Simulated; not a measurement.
# LiF: optics and band edges

What do the bands imply for light and for carriers? Levels are solved on a fine mesh after the ground state. Runs: cell and atoms relaxed (PAW); reference run (PAW); unstrained (PAW); all lengths changed by -0.5 % (PAW); all lengths changed by +0.5 % (PAW); z strained by -0.5 %, x and y held (PAW); z strained by +0.5 %, x and y held (PAW); equal xy, yz and zx engineering shears of -0.5 % (PAW); equal xy, yz and zx engineering shears of +0.5 % (PAW); atom 1 moved by (0.010, 0.010, 0.010) Å (PAW); atom 1 moved by (-0.010, -0.010, -0.010) Å (PAW).

Method: DFT r²SCAN, frozen-core PAW, scalar-relativistic unless said.

### Step 1. The system as given

The structure is cubic, space group Fm-3m (No. 225). Conventional cell: a = 4.028 Å, b = 4.028 Å, c = 4.028 Å, α = 90.00°, β = 90.00°, γ = 90.00°. Li (site symmetry m-3m) is surrounded by 6 F at 2.01 Å. F (site symmetry m-3m) is surrounded by 6 Li at 2.01 Å.

As a file:

```
Li F
1.0
     0.00000    2.01400    2.01400
     2.01400    0.00000    2.01400
     2.01400    2.01400    0.00000
Li F
1 1
Direct
  0.00000 0.00000 0.00000
  0.50000 0.50000 0.50000
```

Cartesian axes are those of the input's lattice vectors. The structure goes back to a database entry.

### Step 2. Cell and atoms relaxed, PAW

input.yaml

```yaml
crystal:
  lattice:
    - [0.0, 2.014, 2.014]
    - [2.014, 0.0, 2.014]
    - [2.014, 2.014, 0.0]
  atoms:
    - { symbol: Li, position: [0.0, 0.0, 0.0] }
    - { symbol: F, position: [0.5, 0.5, 0.5] }
kpoints:
  mp_grid: { grid: [14, 14, 14] }
scf:
  occupations: { method: fermi_dirac, width: 0.05 }
hamiltonian:
  xc: r2scan
  pseudopotentials: { kind: paw }
relax:
  f_tol: 0.002
  max_steps: 80
  cell: {}
output:
  forces: true
  stress: true
```

Run with:

```console
$ dft run input.yaml --threads 1 --pin off --max-ram 3072MiB --backend cpu --events-out ev --progress --plain --runs-dir out
```

The program printed:

```text
Engine: dft
Pseudopotentials: kind: paw
Pseudopotential: Li, paw, valence charge 3, recommended cutoff 500 eV (meta_gga), Li.paw
Pseudopotential: F, paw, valence charge 7, recommended cutoff 500 eV (meta_gga), F.paw
Functional definition: r2SCAN
  parameter k0 = 0.174
  parameter k1 = 0.065
  parameter a1 = 4.9479
  exchange = r2scan_x(k0 = k0, k1 = k1, a1 = a1)
  correlation = r2scan_c
Crystal: 2 atoms, lattice volume = 16.338 Å³
Basis set: ecut = 500 eV, 411 PW (Γ), exchange–correlation on 96×96×96 points (64 copies of the dense FFT grid, shifted against one another)
Bands: 9, of which v1, the nominal top of the filled ones, is band 5 counted from 1 (4 counted from 0)
Symmetry: 48 space group operations
Space group: Fm-3m (ITA 225), of the structure as read, at distance tolerance 2.5e-5 Å
k-points: 104 of 2744
Non-local potential: Li, projectors of the file, l = 0: 3, l = 1: 2, l = 2: 1
Non-local potential: F, projectors of the file, l = 0: 2, l = 1: 2, l = 2: 1
PAW form: soft (Blöchl's): semilocal exchange-correlation on the pseudo side does not see the compensation charge
PAW frozen core: F, regenerated for the run's functional (the file was generated under x = pbe(κ = 0.804, μ = 0.2195149727645171), c = pbe(β = 0.06672455060314922))
PAW one-centre angular grid: Li, 302 points (default); XC on 327 of its mesh's 2665 points in the sphere
PAW one-centre angular grid: F, 302 points (default); XC on 160 Gauss nodes
Initial density: superposition of atomic densities (neutral atoms: chi_scale 0, normalization atom), corrected by the library's trained network
Initial wavefunctions: pseudopotential atomic-orbital guess
Functional: x = r2scan, c = r2scan; τ floored in thin density (d = 2e-4 eV/Å³)
SCF iter   1: F=—  HF=-1018.286108 eV  |F-HF|=—  |Δ(HF+E_count)|=         —  Δρ=7.55e-3  dr2=8.32e-3  dr2_τ=3.28e-2  ethr=1.77e-3  ⟨swp⟩=5.6  Hψ=5855  notcnv=0
preconditioner: auto → none  [insulator: Δε(μ)=10.226 eV  Ē_g=24.531 eV  σ=0.050 eV  W_gap=1.00  n_scr=0 (ndim 8)  ℏωp=26.0 eV  f_vac=0.000  D(μ)=0.00/eV (n_scr^D=0)  ε∞_Penn≈2.1]
SCF iter   2: F=—  HF=-1018.328973 eV  |F-HF|=—  |Δ(HF+E_count)|=   4.29e-2  Δρ=4.46e-3  dr2=7.98e-4  dr2_τ=2.95e-4  ethr=8.32e-5  ⟨swp⟩=2.1  Hψ=2623  notcnv=0
SCF iter   3: F=—  HF=-1018.328898 eV  |F-HF|=—  |Δ(HF+E_count)|=   7.50e-5  Δρ=1.49e-3  dr2=1.69e-4  dr2_τ=2.89e-5  ethr=7.98e-6  ⟨swp⟩=2.5  Hψ=1384  notcnv=0
SCF iter   4: F=—  HF=-1018.328867 eV  |F-HF|=—  |Δ(HF+E_count)|=   3.12e-5  Δρ=6.10e-4  dr2=2.61e-5  dr2_τ=4.15e-6  ethr=1.69e-6  ⟨swp⟩=1.0  Hψ=936  notcnv=0
SCF iter   5: F=—  HF=-1018.328861 eV  |F-HF|=—  |Δ(HF+E_count)|=   5.54e-6  Δρ=1.26e-4  dr2=9.19e-7  dr2_τ=1.90e-7  ethr=2.61e-7  ⟨swp⟩=1.0  Hψ=936  notcnv=0
SCF iter   6: F=-1018.328861 eV  HF=-1018.328861 eV  |F-HF|=1.68e-8  |Δ(HF+E_count)|=   2.67e-8  Δρ=1.61e-5  dr2=1.05e-8  dr2_τ=3.82e-9  ethr=1.00e-9  ⟨swp⟩=3.5  Hψ=2474  notcnv=0
SCF 1 converged in 6 iterations: F = -1018.328861 eV  dr2 = 1.05e-8
relax step   1: F+E_penalty+E_count = -1018.32886113 eV  Δ(F+E_penalty+E_count) = +0.000e0 eV  max|allowed force component| = 4.398e-29 eV/Å  Δτ_max = 0.0000 Å  P = -2.062 GPa  Ω = 16.338 Å³  (6 SCF iters, dr2 threshold 1.00e-7 eV, accepted)
Crystal: 2 atoms, lattice volume = 16.196 Å³
Initial density: handed on by an earlier stage of this run
Initial wavefunctions: those handed on with the density
iter 1 solved again at ethr=2.34e-7 eV; its pass at ethr=3.10e-3 eV (dr2=2.34e-5 eV) is discarded
SCF iter   1: F=—  HF=-1018.330147 eV  |F-HF|=—  |Δ(HF+E_count)|=         —  Δρ=5.20e-4  dr2=2.16e-5  dr2_τ=5.00e-4  ethr=2.34e-7  ⟨swp⟩=2.1  Hψ=7359  notcnv=0
automatic band count: iteration 1 solves 8 bands in place of 9: the levels show a gap, and the empty bands left out lie too high to hold charge; the band table lists the bands solved (type scf.n_extra_bands for more)
preconditioner: auto → none  [insulator: Δε(μ)=10.153 eV  Ē_g=23.363 eV  σ=0.050 eV  W_gap=1.00  n_scr=0 (ndim 8)  ℏωp=26.1 eV  f_vac=0.000  D(μ)=0.00/eV (n_scr^D=0)  ε∞_Penn≈2.2]
SCF iter   2: F=—  HF=-1018.330535 eV  |F-HF|=—  |Δ(HF+E_count)|=   3.87e-4  Δρ=1.53e-4  dr2=2.19e-6  dr2_τ=7.99e-7  ethr=2.16e-7  ⟨swp⟩=2.0  Hψ=1664  notcnv=0
SCF iter   3: F=—  HF=-1018.330537 eV  |F-HF|=—  |Δ(HF+E_count)|=   2.49e-6  Δρ=7.36e-5  dr2=5.10e-7  dr2_τ=1.03e-7  ethr=2.19e-8  ⟨swp⟩=2.2  Hψ=1340  notcnv=0
SCF iter   4: F=-1018.330537 eV  HF=-1018.330537 eV  |F-HF|=1.09e-8  |Δ(HF+E_count)|=   3.87e-7  Δρ=1.21e-5  dr2=8.72e-9  dr2_τ=2.97e-9  ethr=2.00e-9  ⟨swp⟩=3.3  Hψ=2337  notcnv=0
SCF 2 converged in 4 iterations: F = -1018.330537 eV  dr2 = 8.72e-9
relax step   2: F+E_penalty+E_count = -1018.33053747 eV  Δ(F+E_penalty+E_count) = -1.676e-3 eV  max|allowed force component| = 8.497e-30 eV/Å  Δτ_max = 0.0000 Å  P = -1.457 GPa  Ω = 16.196 Å³  energy of the carried Pulay correction = +1.069e-4 eV  (4 SCF iters, dr2 threshold 2.00e-7 eV, accepted)
Crystal: 2 atoms, lattice volume = 15.862 Å³
iter 1 solved again at ethr=1.19e-6 eV; its pass at ethr=3.10e-3 eV (dr2=1.19e-4 eV) is discarded
SCF iter   1: F=—  HF=-1018.330413 eV  |F-HF|=—  |Δ(HF+E_count)|=         —  Δρ=1.31e-3  dr2=1.32e-4  dr2_τ=2.83e-3  ethr=1.19e-6  ⟨swp⟩=1.8  Hψ=7343  notcnv=0
automatic band count: iteration 1 solves 8 bands in place of 9: the levels show a gap, and the empty bands left out lie too high to hold charge; the band table lists the bands solved (type scf.n_extra_bands for more)
preconditioner: auto → none  [insulator: Δε(μ)=10.365 eV  Ē_g=23.613 eV  σ=0.050 eV  W_gap=1.00  n_scr=0 (ndim 8)  ℏωp=26.4 eV  f_vac=0.000  D(μ)=0.00/eV (n_scr^D=0)  ε∞_Penn≈2.2]
SCF iter   2: F=—  HF=-1018.332248 eV  |F-HF|=—  |Δ(HF+E_count)|=   1.83e-3  Δρ=3.82e-4  dr2=1.30e-5  dr2_τ=4.89e-6  ethr=1.19e-6  ⟨swp⟩=2.0  Hψ=1664  notcnv=0
SCF iter   3: F=—  HF=-1018.332262 eV  |F-HF|=—  |Δ(HF+E_count)|=   1.40e-5  Δρ=1.83e-4  dr2=3.03e-6  dr2_τ=6.98e-7  ethr=1.30e-7  ⟨swp⟩=2.7  Hψ=1350  notcnv=0
SCF iter   4: F=-1018.332266 eV  HF=-1018.332266 eV  |F-HF|=6.04e-8  |Δ(HF+E_count)|=   3.39e-6  Δρ=2.51e-5  dr2=3.77e-8  dr2_τ=1.34e-8  ethr=2.00e-9  ⟨swp⟩=2.0  Hψ=3113  notcnv=0
SCF 3 converged in 4 iterations: F = -1018.332266 eV  dr2 = 3.77e-8
relax step   3: F+E_penalty+E_count = -1018.33226557 eV  Δ(F+E_penalty+E_count) = -1.728e-3 eV  max|allowed force component| = 9.516e-30 eV/Å  Δτ_max = 0.0000 Å  P = +0.075 GPa  Ω = 15.862 Å³  energy of the carried Pulay correction = +3.632e-4 eV  (4 SCF iters, dr2 threshold 2.00e-7 eV, accepted)
Crystal: 2 atoms, lattice volume = 15.878 Å³
iter 1 solved again at ethr=4.52e-9 eV; its pass at ethr=3.10e-3 eV (dr2=4.52e-7 eV) is discarded
SCF iter   1: F=—  HF=-1018.332250 eV  |F-HF|=—  |Δ(HF+E_count)|=         —  Δρ=7.41e-5  dr2=4.03e-7  dr2_τ=7.02e-6  ethr=4.52e-9  ⟨swp⟩=2.0  Hψ=7093  notcnv=0
automatic band count: iteration 1 solves 8 bands in place of 9: the levels show a gap, and the empty bands left out lie too high to hold charge; the band table lists the bands solved (type scf.n_extra_bands for more)
preconditioner: auto → none  [insulator: Δε(μ)=10.328 eV  Ē_g=23.556 eV  σ=0.050 eV  W_gap=1.00  n_scr=0 (ndim 8)  ℏωp=26.4 eV  f_vac=0.000  D(μ)=0.00/eV (n_scr^D=0)  ε∞_Penn≈2.3]
SCF iter   2: F=—  HF=-1018.332257 eV  |F-HF|=—  |Δ(HF+E_count)|=   6.50e-6  Δρ=1.34e-5  dr2=1.87e-8  dr2_τ=8.91e-9  ethr=4.03e-9  ⟨swp⟩=2.0  Hψ=1352  notcnv=0
SCF iter   3: F=-1018.332257 eV  HF=-1018.332257 eV  |F-HF|=5.05e-10  |Δ(HF+E_count)|=   6.20e-9  Δρ=6.53e-6  dr2=4.11e-9  dr2_τ=5.71e-10  ethr=1.40e-10  ⟨swp⟩=3.6  Hψ=2392  notcnv=0
SCF 4 converged in 3 iterations: F = -1018.332257 eV  dr2 = 4.11e-9
relax step   4: F+E_penalty+E_count = -1018.33225660 eV  Δ(F+E_penalty+E_count) = +8.974e-6 eV  max|allowed force component| = 4.746e-29 eV/Å  Δτ_max = 0.0000 Å  P = -0.003 GPa  Ω = 15.878 Å³  energy of the carried Pulay correction = +3.507e-4 eV  (3 SCF iters, dr2 threshold 1.40e-8 eV, accepted)
Initial wavefunctions: pseudopotential atomic-orbital guess (no wavefunctions were taken with the density)
iter 1 solved again at ethr=1.30e-8 eV; its pass at ethr=3.10e-3 eV (dr2=1.30e-6 eV) is discarded
SCF iter   1: F=—  HF=-1018.331851 eV  |F-HF|=—  |Δ(HF+E_count)|=         —  Δρ=1.40e-4  dr2=3.05e-7  dr2_τ=1.07e-6  ethr=1.30e-8  ⟨swp⟩=2.4  Hψ=8242  notcnv=0
preconditioner: auto → none  [insulator: Δε(μ)=10.330 eV  Ē_g=24.578 eV  σ=0.050 eV  W_gap=1.00  n_scr=0 (ndim 8)  ℏωp=26.4 eV  f_vac=0.000  D(μ)=0.00/eV (n_scr^D=0)  ε∞_Penn≈2.2]
SCF iter   2: F=—  HF=-1018.331852 eV  |F-HF|=—  |Δ(HF+E_count)|=   5.94e-7  Δρ=6.81e-5  dr2=8.57e-8  dr2_τ=1.41e-7  ethr=3.05e-9  ⟨swp⟩=2.0  Hψ=1352  notcnv=0
SCF iter   3: F=—  HF=-1018.331852 eV  |F-HF|=—  |Δ(HF+E_count)|=   1.55e-7  Δρ=2.20e-5  dr2=3.62e-8  dr2_τ=5.53e-9  ethr=8.57e-10  ⟨swp⟩=2.0  Hψ=1342  notcnv=0
SCF iter   4: F=—  HF=-1018.331852 eV  |F-HF|=—  |Δ(HF+E_count)|=   9.11e-9  Δρ=1.81e-6  dr2=2.74e-10  dr2_τ=1.07e-10  ethr=3.62e-10  ⟨swp⟩=2.5  Hψ=1274  notcnv=0
SCF iter   5: F=—  HF=-1018.331852 eV  |F-HF|=—  |Δ(HF+E_count)|=  2.28e-10  Δρ=7.47e-7  dr2=4.68e-11  dr2_τ=6.58e-12  ethr=2.74e-12  ⟨swp⟩=2.0  Hψ=1352  notcnv=0
SCF iter   6: F=-1018.331852 eV  HF=-1018.331852 eV  |F-HF|=2.39e-12  |Δ(HF+E_count)|=  7.62e-12  Δρ=1.75e-7  dr2=2.68e-12  dr2_τ=3.02e-13  ethr=1.00e-12  ⟨swp⟩=4.1  Hψ=2826  notcnv=0
SCF 5 converged in 6 iterations: F = -1018.331852 eV  dr2 = 2.68e-12
relax step   5: F+E_penalty+E_count = -1018.33185187 eV  Δ(F+E_penalty+E_count) = +4.047e-4 eV  max|allowed force component| = 5.568e-29 eV/Å  Δτ_max = 0.0000 Å  P = +0.024 GPa  Ω = 15.878 Å³  stress off target by 2.37e-2 GPa  SCF on the basis re-selected at this cell (its energy is not comparable with the rows above)  (6 SCF iters)
basis re-selected at this cell: Δ(F+E_penalty+E_count) = +4.047e-4 eV, ΔP = +0.027 GPa vs the last step (what re-selecting the basis moved, of the pressure what is left beyond the Pulay correction that the steps carried, after the strain that the cell walked since its last selection, with what the two solves' SCF thresholds leave and, on support functions, any second-order correction that the steps lacked; it is no measure of the basis error at this ecutwfc). This SCF's stress stands 2.37e-2 GPa from its target on what of the cell is left free (relax.cell.stress_tol is 5.00e-2 GPa) and its largest allowed force component is 5.57e-29 eV/Å (relax.f_tol is 2.00e-3 eV/Å): within both
SCF converged after 6 iterations
Free energy (F): -1018.331852 eV
Harris-Foulkes:  -1018.331852 eV  (|F-HF|=2.39e-12)
Internal energy: -1018.331852 eV  (E = F + TS)
E sigma→0 (E₀):  -1018.331852 eV
Fermi energy:    5.871575 eV
--- Per-component energies (eV) ---
  E_band       = -126.275806
  E_kinetic    = 232.559179
  E_local      = -634.456583  (includes V_loc(G=0)·N_el)
  E_nonlocal   = 39.689546
  E_hartree    = 222.642286
  E_xc         = -91.166153
  E_vxc        = -133.351802  (∫ρ·V_xc dr)
  E_paw        = -225.105516  (= ΣΔE_a)
  E_vpaw       = -85.667435  (= ΣTr[D̂ρ^β])
  E_aug_tail   = 0.001151  (compensation charges beyond the density's cutoff)
  E_vtau       = 9.665523  (kinetic-family band-sum trace: ∫τ·v_τ [+ j·A + Jᵃ·Aᵃ] dr)
  E_ewald      = -562.464370
  E_core_change = -0.031392  (= ΣΔE_core)
  E_smearing   = -0.000000  (= −TS)
  E_closure    = -0.000000  (closes the sum)
  Σ components = -1018.331852   (vs F -1018.331852, Δ=0.00e0)
--- Forces (eV/Å), atoms counted from 1 ---
  atom   1  Li     0.00000000    -0.00000000     0.00000000
  atom   2  F     -0.00000000    -0.00000000     0.00000000
  max |Σ_I F_I| component: 1.07e-28 eV/Å
--- Stress (GPa, compression-positive) ---
        0.023657      -0.000000      -0.000000
       -0.000000       0.023657      -0.000000
       -0.000000      -0.000000       0.023657
  P = ⅓ Tr σ = 0.0237 GPa (0.237 kbar)
--- Relaxed structure (4 steps of the walk, 4 accepted, 1 SCFs on fresh bases) ---
  F+E_penalty+E_count = -1018.33185187 eV   max|allowed force component| = 5.568e-29 eV/Å   (the final SCF, on the basis selected at the relaxed cell)
  cell:  # Å, volume = 15.8779 Å³
    - [-2.292917414803015e-34, 1.9948982518959415, 1.9948982518959415]
    - [1.9948982518959415, 6.496599341941877e-34, 1.9948982518959415]
    - [1.9948982518959415, 1.9948982518959415, 1.4012273090462871e-34]
  atoms:
    - { symbol: Li, position: [-1.4742512401129494e-34, 1.4742512401133322e-34, 9.961157027770538e-35] }
    - { symbol: F, position: [0.5000000000000001, 0.5000000000000001, 0.5000000000000001] }
```

Wall time 12 s (1 thread of Arm Neoverse V1, shared host); peak memory 0.34 GiB.

The steps of the relaxation:

```tsv
step	energy from step 1 (eV/cell)	largest force component (eV/Å)	pressure (GPa)	volume (Å³)
1	0.0000	0.0000	-2.06	16.34
2	-0.0017	0.0000	-1.46	16.20
3	-0.0034	0.0000	0.07	15.86
4	-0.0034	0.0000	0.00	15.88
5	-0.0030	0.0000	0.02	15.88
```

Step 1 is the start. Step 5 repeats the geometry before on a plane-wave basis chosen anew for that cell, so the energy can jump there without any move; the table keeps such jumps.

| input's cell | before | after | change |
| --- | --- | --- | --- |
| a (Å) | 2.848 | 2.821 | -0.9 % |
| b (Å) | 2.848 | 2.821 | -0.9 % |
| c (Å) | 2.848 | 2.821 | -0.9 % |
| volume (Å³/atom) | 8.17 | 7.94 | -2.8 % |

(Part 1 of 3 ends here.)
